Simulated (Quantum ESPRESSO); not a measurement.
# HfTaNO3 (Pmm2) in Quantum ESPRESSO: settings compared

The runs below take HfTaNO3 through single point, equation of state, band structure, with PBEsol, r2SCAN.

Everything below comes from runs of Quantum ESPRESSO 7.5. Logs are shortened: lines on timing, memory, paths and dates and some standing lists are left out, and cuts for length are marked.

## 1. The structure

It takes space group Pmm2 (No. 25, orthorhombic). Conventional cell: a = 3.523 Å, b = 3.590 Å, c = 5.294 Å, α = 90.00°, β = 90.00°, γ = 90.00°. Ta (site symmetry mm2) is surrounded by 2 N at 2.00 Å and 2 O at 2.02 Å. Around Hf (site symmetry mm2) lie 4 O at 2.03 to 2.06 Å. O (site symmetry mm2) is surrounded by 2 Hf at 2.03 Å. Around O (site symmetry mm2) lie 2 Hf at 2.06 Å. O (site symmetry mm2) has 2 Ta at 2.02 Å as nearest neighbours. Around N (site symmetry mm2) lie 2 Ta at 2.00 Å.

The cell comes from a database or a generator and needn't be the stable form of this composition.

## 2. Single point, PBEsol, 10.49 Å³/atom

Input file pw.in:

```
&CONTROL
  calculation = 'scf'
  prefix = 'pwscf'
  outdir = './tmp'
  pseudo_dir = './pseudo'
  tstress = .true.
  disk_io = 'nowf'
/
&SYSTEM
  ibrav = 0
  nat = 6
  ntyp = 4
  ecutwfc = 56
  ecutrho = 448
  nbnd = 33
  occupations = 'smearing'
  smearing = 'fd'
  degauss = 0.00367493
/
&ELECTRONS
  conv_thr = 1.2d-09
  electron_maxstep = 120
  mixing_beta = 0.5
/
ATOMIC_SPECIES
Ta   180.9479 ta_pbesol_v1.uspp.F.UPF
Hf   178.4900 hf_pbesol_v1.uspp.F.UPF
O     15.9990 o_pbesol_v1.2.uspp.F.UPF
N     14.0070 n_pbesol_v1.2.uspp.F.UPF
CELL_PARAMETERS angstrom
   3.4515275727    0.0000000000    0.0000000000
   0.0000000000    3.5163115204    0.0000000000
   0.0000000000    0.0000000000    5.1861747357
ATOMIC_POSITIONS crystal
Ta     0.5000000000    0.5000000000    0.7606720000
Hf     0.0000000000    0.0000000000    0.2380670000
O      0.0000000000    0.5000000000    0.0592110000
O      0.5000000000    0.0000000000    0.4383620000
O      0.0000000000    0.5000000000    0.5746100000
N      0.5000000000    0.0000000000    0.9290780000
K_POINTS automatic
8 8 5 0 0 0
```

Potentials or basis: GBRV 1.5 PBEsol.

Launch:

```
$ OMP_NUM_THREADS=1 mpirun -n 2 pw.x -nk 2 -in pw.in > pw.out
```

pw.out:

```text
This program is part of the open-source Quantum ESPRESSO suite
     for quantum simulation of materials; please cite
         "P. Giannozzi et al., J. Phys.:Condens. Matter 21 395502 (2009);
         "P. Giannozzi et al., J. Phys.:Condens. Matter 29 465901 (2017);
         "P. Giannozzi et al., J. Chem. Phys. 152 154105 (2020);
     in publications or presentations arising from this work. More details at

     Message from routine setup:
     using ibrav=0 with symmetry is DISCOURAGED, use correct ibrav instead

     K-points division:     npool     =       2
     Subspace diagonalization in iterative solution of the eigenvalue problem:
     a serial algorithm will be used

     G-vector sticks info
     --------------------
     sticks:   dense  smooth     PW     G-vecs:    dense   smooth      PW
     Sum        1547     773    233                67993    23995    3973

     Using Slab Decomposition

     bravais-lattice index     =            0
     lattice parameter (alat)  =       6.5224  a.u.
     unit-cell volume          =     424.7589 (a.u.)^3
     number of atoms/cell      =            6
     number of atomic types    =            4
     number of electrons       =        48.00
     number of Kohn-Sham states=           33
     kinetic-energy cutoff     =      56.0000  Ry
     charge density cutoff     =     448.0000  Ry
     scf convergence threshold =      1.2E-09
     mixing beta               =       0.5000
     number of iterations used =            8  plain     mixing
     Exchange-correlation= SLA  PW   PSX  PSC
                           (   1   4  10   8   0   0   0)

     celldm(1)=   6.522442  celldm(2)=   0.000000  celldm(3)=   0.000000
     celldm(4)=   0.000000  celldm(5)=   0.000000  celldm(6)=   0.000000

     crystal axes: (cart. coord. in units of alat)
               a(1) = (   1.000000   0.000000   0.000000 )
               a(2) = (   0.000000   1.018770   0.000000 )
               a(3) = (   0.000000   0.000000   1.502574 )

     reciprocal axes: (cart. coord. in units 2 pi/alat)
               b(1) = (  1.000000  0.000000  0.000000 )
               b(2) = (  0.000000  0.981576  0.000000 )
               b(3) = (  0.000000  0.000000  0.665525 )

     PseudoPot. # 1 for Ta read from file:
     ta_pbesol_v1.uspp.F.UPF
     Pseudo is Ultrasoft + core correction, Zval = 13.0
     Generated by new atomic code, or converted to UPF format
     Using radial grid of  921 points,  7 beta functions with:
                l(1) =   0
                l(2) =   0
                l(3) =   1
                l(4) =   1
                l(5) =   2
                l(6) =   2
                l(7) =   3
     Q(r) pseudized with  6 coefficients,  rinner =    1.300   1.300   1.300
                                                       1.300   1.300   1.300
                                                       1.300

     PseudoPot. # 2 for Hf read from file:
     hf_pbesol_v1.uspp.F.UPF
     Pseudo is Ultrasoft + core correction, Zval = 12.0
     Generated by new atomic code, or converted to UPF format
     Using radial grid of  921 points,  8 beta functions with:
                l(1) =   0
                l(2) =   0
                l(3) =   0
                l(4) =   1
                l(5) =   1
                l(6) =   2
                l(7) =   2
                l(8) =   3
     Q(r) pseudized with  6 coefficients,  rinner =    1.200   1.200   1.200
                                                       1.200   1.200   1.200
                                                       1.200

     PseudoPot. # 3 for O  read from file:
     o_pbesol_v1.2.uspp.F.UPF
     Pseudo is Ultrasoft + core correction, Zval =  6.0
     Generated by new atomic code, or converted to UPF format
     Using radial grid of  737 points,  5 beta functions with:
                l(1) =   0
                l(2) =   0
                l(3) =   1
                l(4) =   1
                l(5) =   2
     Q(r) pseudized with  8 coefficients,  rinner =    0.900   0.900   0.900
                                                       0.900   0.900

     PseudoPot. # 4 for N  read from file:
     n_pbesol_v1.2.uspp.F.UPF
     Pseudo is Ultrasoft + core correction, Zval =  5.0
     Generated by new atomic code, or converted to UPF format
     Using radial grid of  729 points,  4 beta functions with:
                l(1) =   0
                l(2) =   0
                l(3) =   1
                l(4) =   1
     Q(r) pseudized with  8 coefficients,  rinner =    0.900   0.900   0.900

     atomic species   valence    mass     pseudopotential
     Ta               13.00   180.94790     Ta( 1.00)
     Hf               12.00   178.49000     Hf( 1.00)
     O                 6.00    15.99900     O ( 1.00)
     N                 5.00    14.00700     N ( 1.00)

      4 Sym. Ops. (no inversion) found

   Cartesian axes

     site n.     atom                  positions (alat units)
         1        Ta     tau(   1) = (   0.5000000   0.5093848   1.1429658  )
         2        Hf     tau(   2) = (   0.0000000   0.0000000   0.3577132  )
         3        O      tau(   3) = (   0.0000000   0.5093848   0.0889689  )
         4        O      tau(   4) = (   0.5000000   0.0000000   0.6586712  )
         5        O      tau(   5) = (   0.0000000   0.5093848   0.8633939  )
         6        N      tau(   6) = (   0.5000000   0.0000000   1.3960082  )

     number of k points=    75  Fermi-Dirac smearing, width (Ry)=  0.0037
                       cart. coord. in units 2pi/alat
        k(    1) = (   0.0000000   0.0000000   0.0000000), wk =   0.0062500
        k(    2) = (   0.0000000   0.0000000   0.1331049), wk =   0.0125000
        k(    3) = (   0.0000000   0.0000000   0.2662099), wk =   0.0125000
        k(    4) = (   0.0000000   0.1226970   0.0000000), wk =   0.0125000
        k(    5) = (   0.0000000   0.1226970   0.1331049), wk =   0.0250000
        k(    6) = (   0.0000000   0.1226970   0.2662099), wk =   0.0250000
[... 67 lines left out ...]
        k(   74) = (  -0.5000000  -0.4907881   0.1331049), wk =   0.0125000
        k(   75) = (  -0.5000000  -0.4907881   0.2662099), wk =   0.0125000

     Dense  grid:    67993 G-vectors     FFT dimensions: (  45,  45,  72)

     Smooth grid:    23995 G-vectors     FFT dimensions: (  32,  32,  48)

     Check: negative core charge=   -0.000001

     Initial potential from superposition of free atoms

     starting charge      45.9990, renormalised to      48.0000

     negative rho (up, down):  2.085E-01 0.000E+00
     Starting wfcs are   42 randomized atomic wfcs

     Self-consistent Calculation

     iteration #  1     ecut=    56.00 Ry     beta= 0.50
     Davidson diagonalization with overlap
     ethr =  1.00E-02,  avg # of iterations =  2.0

     negative rho (up, down):  2.072E-01 0.000E+00
[... 94 lines left out ...]
     iteration # 12     ecut=    56.00 Ry     beta= 0.50
     Davidson diagonalization with overlap
     ethr =  2.27E-11,  avg # of iterations =  2.1

     negative rho (up, down):  2.124E-01 0.000E+00

     End of self-consistent calculation

          k = 0.0000 0.0000 0.0000 (  2987 PWs)   bands (ev):

   -54.4762 -47.2422 -21.1298 -21.0214 -20.7854 -16.1861 -16.0635 -15.9079
    -5.7748  -3.9703  -3.6766   0.7582   6.7232   7.3172   7.6927   7.7365
     9.6526   9.8381  10.5529  10.9111  11.7330  12.2611  12.8700  13.6593
    15.8746  16.7511  18.3917  18.7701  19.1538  20.7267  20.9443  21.3729
    23.3282
[... 587 lines left out ...]
   -54.4671 -47.2259 -21.2712 -21.0653 -20.9484 -16.4574 -16.3023 -16.0461
    -4.1976  -3.8227  -3.4234   1.4277   7.0201   7.2258   7.9067   8.2818
     9.5869  10.2608  10.2659  10.5164  10.9324  12.3652  12.4364  12.8561
    16.6672  18.2373  18.4231  18.6290  19.0621  19.2110  19.5814  21.0696
    21.6504

     the Fermi energy is    14.9011 ev

!    total energy              =    -417.79514154 Ry
     estimated scf accuracy    <          7.3E-10 Ry
     smearing contrib. (-TS)   =      -0.00000000 Ry
     internal energy E=F+TS    =    -417.79514154 Ry

     The total energy is F=E-TS. E is the sum of the following terms:
     one-electron contribution =     -50.08868394 Ry
     hartree contribution      =      54.48004589 Ry
     xc contribution           =    -144.69873926 Ry
     ewald contribution        =    -277.48776423 Ry

     convergence has been achieved in  12 iterations

     Computing stress (Cartesian axis) and pressure

     negative rho (up, down):  2.124E-01 0.000E+00
          total   stress  (Ry/bohr**3)                   (kbar)     P=       96.66
   0.00070919   0.00000000   0.00000000          104.33        0.00        0.00
   0.00000000   0.00075610   0.00000000            0.00      111.23        0.00
   0.00000000   0.00000000   0.00050604            0.00        0.00       74.44

=------------------------------------------------------------------------------=
   JOB DONE.
=------------------------------------------------------------------------------=
```

Run time: 94 s. Hardware: 2 MPI ranks of Arm Neoverse V1, shared host; peak memory 0.72 GiB.

What came out:

| Item | Value |
| --- | --- |
| Free energy | -5684.3925 eV |
| Pressure | 9.7 GPa |
| Band gap on the k mesh | 1.98 eV, indirect (least direct gap 2.13 eV) |

Caveat: spin-orbit coupling is left out, which moves the levels of the heavy elements; an odd mesh through Γ misses points on the zone boundary, where band edges often lie.

## 3. Single point, PBEsol, 10.71 Å³/atom

Changes to pw.in since step 2:

```diff
@@ -30,5 +30,5 @@
 CELL_PARAMETERS angstrom
-   3.4515275727    0.0000000000    0.0000000000
-   0.0000000000    3.5163115204    0.0000000000
-   0.0000000000    0.0000000000    5.1861747357
+   3.4758349057    0.0000000000    0.0000000000
+   0.0000000000    3.5410750935    0.0000000000
+   0.0000000000    0.0000000000    5.2226982963
 ATOMIC_POSITIONS crystal
```

Potentials or basis: GBRV 1.5 PBEsol.

Launch:

```
$ OMP_NUM_THREADS=1 mpirun -n 2 pw.x -nk 2 -in pw.in > pw.out
```

It took 95 s on 2 MPI ranks of Arm Neoverse V1, shared host; peak memory 0.74 GiB.

Results (log left out):

* Free energy: -5684.4473 eV
* Pressure: 3.2 GPa
* Band gap on the k mesh: 1.94 eV, indirect (least direct gap 2.08 eV)

Caveat: spin-orbit coupling is left out, which moves the levels of the heavy elements; an odd mesh through Γ misses points on the zone boundary, where band edges often lie.

## 4. Single point, PBEsol, 10.94 Å³/atom

Changes to pw.in since step 3:

```diff
@@ -30,5 +30,5 @@
 CELL_PARAMETERS angstrom
-   3.4758349057    0.0000000000    0.0000000000
-   0.0000000000    3.5410750935    0.0000000000
-   0.0000000000    0.0000000000    5.2226982963
+   3.4998069385    0.0000000000    0.0000000000
+   0.0000000000    3.5654970728    0.0000000000
+   0.0000000000    0.0000000000    5.2587180435
 ATOMIC_POSITIONS crystal
```

Launch:

```
$ OMP_NUM_THREADS=1 mpirun -n 2 pw.x -nk 2 -in pw.in > pw.out
```

It took 1.7 min on 2 MPI ranks of Arm Neoverse V1, shared host; peak memory 0.76 GiB.

Results (log left out):

```yaml
Free_energy: -5684.4509 eV
Pressure: -2.6 GPa
Band_gap_on_the_k_mesh: 1.90 eV, indirect (least direct gap 2.03 eV)
```

Caveat: spin-orbit coupling is left out, which moves the levels of the heavy elements; an odd mesh through Γ misses points on the zone boundary, where band edges often lie.

## 5. Single point, PBEsol, 11.16 Å³/atom

Changes to pw.in since step 4:

```diff
@@ -30,5 +30,5 @@
 CELL_PARAMETERS angstrom
-   3.4998069385    0.0000000000    0.0000000000
-   0.0000000000    3.5654970728    0.0000000000
-   0.0000000000    0.0000000000    5.2587180435
+   3.5234550000    0.0000000000    0.0000000000
+   0.0000000000    3.5895890000    0.0000000000
+   0.0000000000    0.0000000000    5.2942510000
 ATOMIC_POSITIONS crystal
```

Launch:

```
$ OMP_NUM_THREADS=1 mpirun -n 2 pw.x -nk 2 -in pw.in > pw.out
```

It took 1.8 min on 2 MPI ranks of Arm Neoverse V1, shared host; peak memory 0.76 GiB.

Results (log left out):

| Property | Result |
| --- | --- |
| Free energy | -5684.4083 eV |
| Pressure | -7.8 GPa |
| Band gap on the k mesh | 1.87 eV, indirect (least direct gap 1.98 eV) |

Caveat: spin-orbit coupling is left out, which moves the levels of the heavy elements; an odd mesh through Γ misses points on the zone boundary, where band edges often lie.

## 6. Single point, PBEsol, 11.38 Å³/atom

Changes to pw.in since step 5:

```diff
@@ -30,5 +30,5 @@
 CELL_PARAMETERS angstrom
-   3.5234550000    0.0000000000    0.0000000000
-   0.0000000000    3.5895890000    0.0000000000
-   0.0000000000    0.0000000000    5.2942510000
+   3.5467898191    0.0000000000    0.0000000000
+   0.0000000000    3.6133618054    0.0000000000
+   0.0000000000    0.0000000000    5.3293132867
 ATOMIC_POSITIONS crystal
```

Potentials or basis: GBRV 1.5 PBEsol.

Launch:

```
$ OMP_NUM_THREADS=1 mpirun -n 2 pw.x -nk 2 -in pw.in > pw.out
```

Wall time 1.8 min (2 MPI ranks of Arm Neoverse V1, shared host); peak memory 0.78 GiB.

The run converged. Its results:

| Property | Result |
| --- | --- |
| Free energy | -5684.3244 eV |
| Pressure | -12.5 GPa |
| Band gap on the k mesh | 1.83 eV, indirect (least direct gap 1.94 eV) |

Caveat: spin-orbit coupling is left out, which moves the levels of the heavy elements; an odd mesh through Γ misses points on the zone boundary, where band edges often lie.

## 7. Single point, PBEsol, 11.61 Å³/atom

Changes to pw.in since step 6:

```diff
@@ -30,5 +30,5 @@
 CELL_PARAMETERS angstrom
-   3.5467898191    0.0000000000    0.0000000000
-   0.0000000000    3.6133618054    0.0000000000
-   0.0000000000    0.0000000000    5.3293132867
+   3.5698215672    0.0000000000    0.0000000000
+   0.0000000000    3.6368258512    0.0000000000
+   0.0000000000    0.0000000000    5.3639201868
 ATOMIC_POSITIONS crystal
```

Launch:

```
$ OMP_NUM_THREADS=1 mpirun -n 2 pw.x -nk 2 -in pw.in > pw.out
```

Wall time 2.1 min (2 MPI ranks of Arm Neoverse V1, shared host); peak memory 0.8 GiB.

The run converged. Its results:

```
Free energy            : -5684.2033 eV
Pressure               : -16.7 GPa
Band gap on the k mesh : 1.79 eV, indirect (least direct gap 1.89 eV)
```

Caveat: spin-orbit coupling is left out, which moves the levels of the heavy elements; an odd mesh through Γ misses points on the zone boundary, where band edges often lie.

## 8. Single point, PBEsol, 11.83 Å³/atom

Changes to pw.in since step 7:

```diff
@@ -30,5 +30,5 @@
 CELL_PARAMETERS angstrom
-   3.5698215672    0.0000000000    0.0000000000
-   0.0000000000    3.6368258512    0.0000000000
-   0.0000000000    0.0000000000    5.3639201868
+   3.5925598972    0.0000000000    0.0000000000
+   0.0000000000    3.6599909716    0.0000000000
+   0.0000000000    0.0000000000    5.3980862047
 ATOMIC_POSITIONS crystal
```

Launch:

```
$ OMP_NUM_THREADS=1 mpirun -n 2 pw.x -nk 2 -in pw.in > pw.out
```

It took 2.1 min on 2 MPI ranks of Arm Neoverse V1, shared host; peak memory 0.8 GiB.

It converged, with:

```yaml
Free_energy: -5684.0490 eV
Pressure: -20.5 GPa
Band_gap_on_the_k_mesh: 1.75 eV, indirect (least direct gap 1.84 eV)
```

Caveat: spin-orbit coupling is left out, which moves the levels of the heavy elements; an odd mesh through Γ misses points on the zone boundary, where band edges often lie.

## 9. Equation of state, PBEsol

Potentials or basis: GBRV 1.5 PBEsol.

This step only gathers the single runs of the series.

Results:

- Equilibrium volume: 10.84 Å³/atom
- Bulk modulus at fixed shape and positions: 280 GPa
- Pressure derivative of the bulk modulus: 4.3

Energy against volume, from the lowest point:
```csv
volume (Å³/atom),energy (meV/atom)
10.490,9.73
10.714,0.59
10.937,0.00
11.160,7.09
11.383,21.08
11.606,41.25
11.830,66.97
```

Caveat: the cell was scaled at fixed shape and fractional positions, which overstates the stiffness of a crystal with free parameters, most of all of layers and chains. The run has no spin-orbit coupling, so splittings on Hf, Ta are missing.

[end of part 1 of 2]
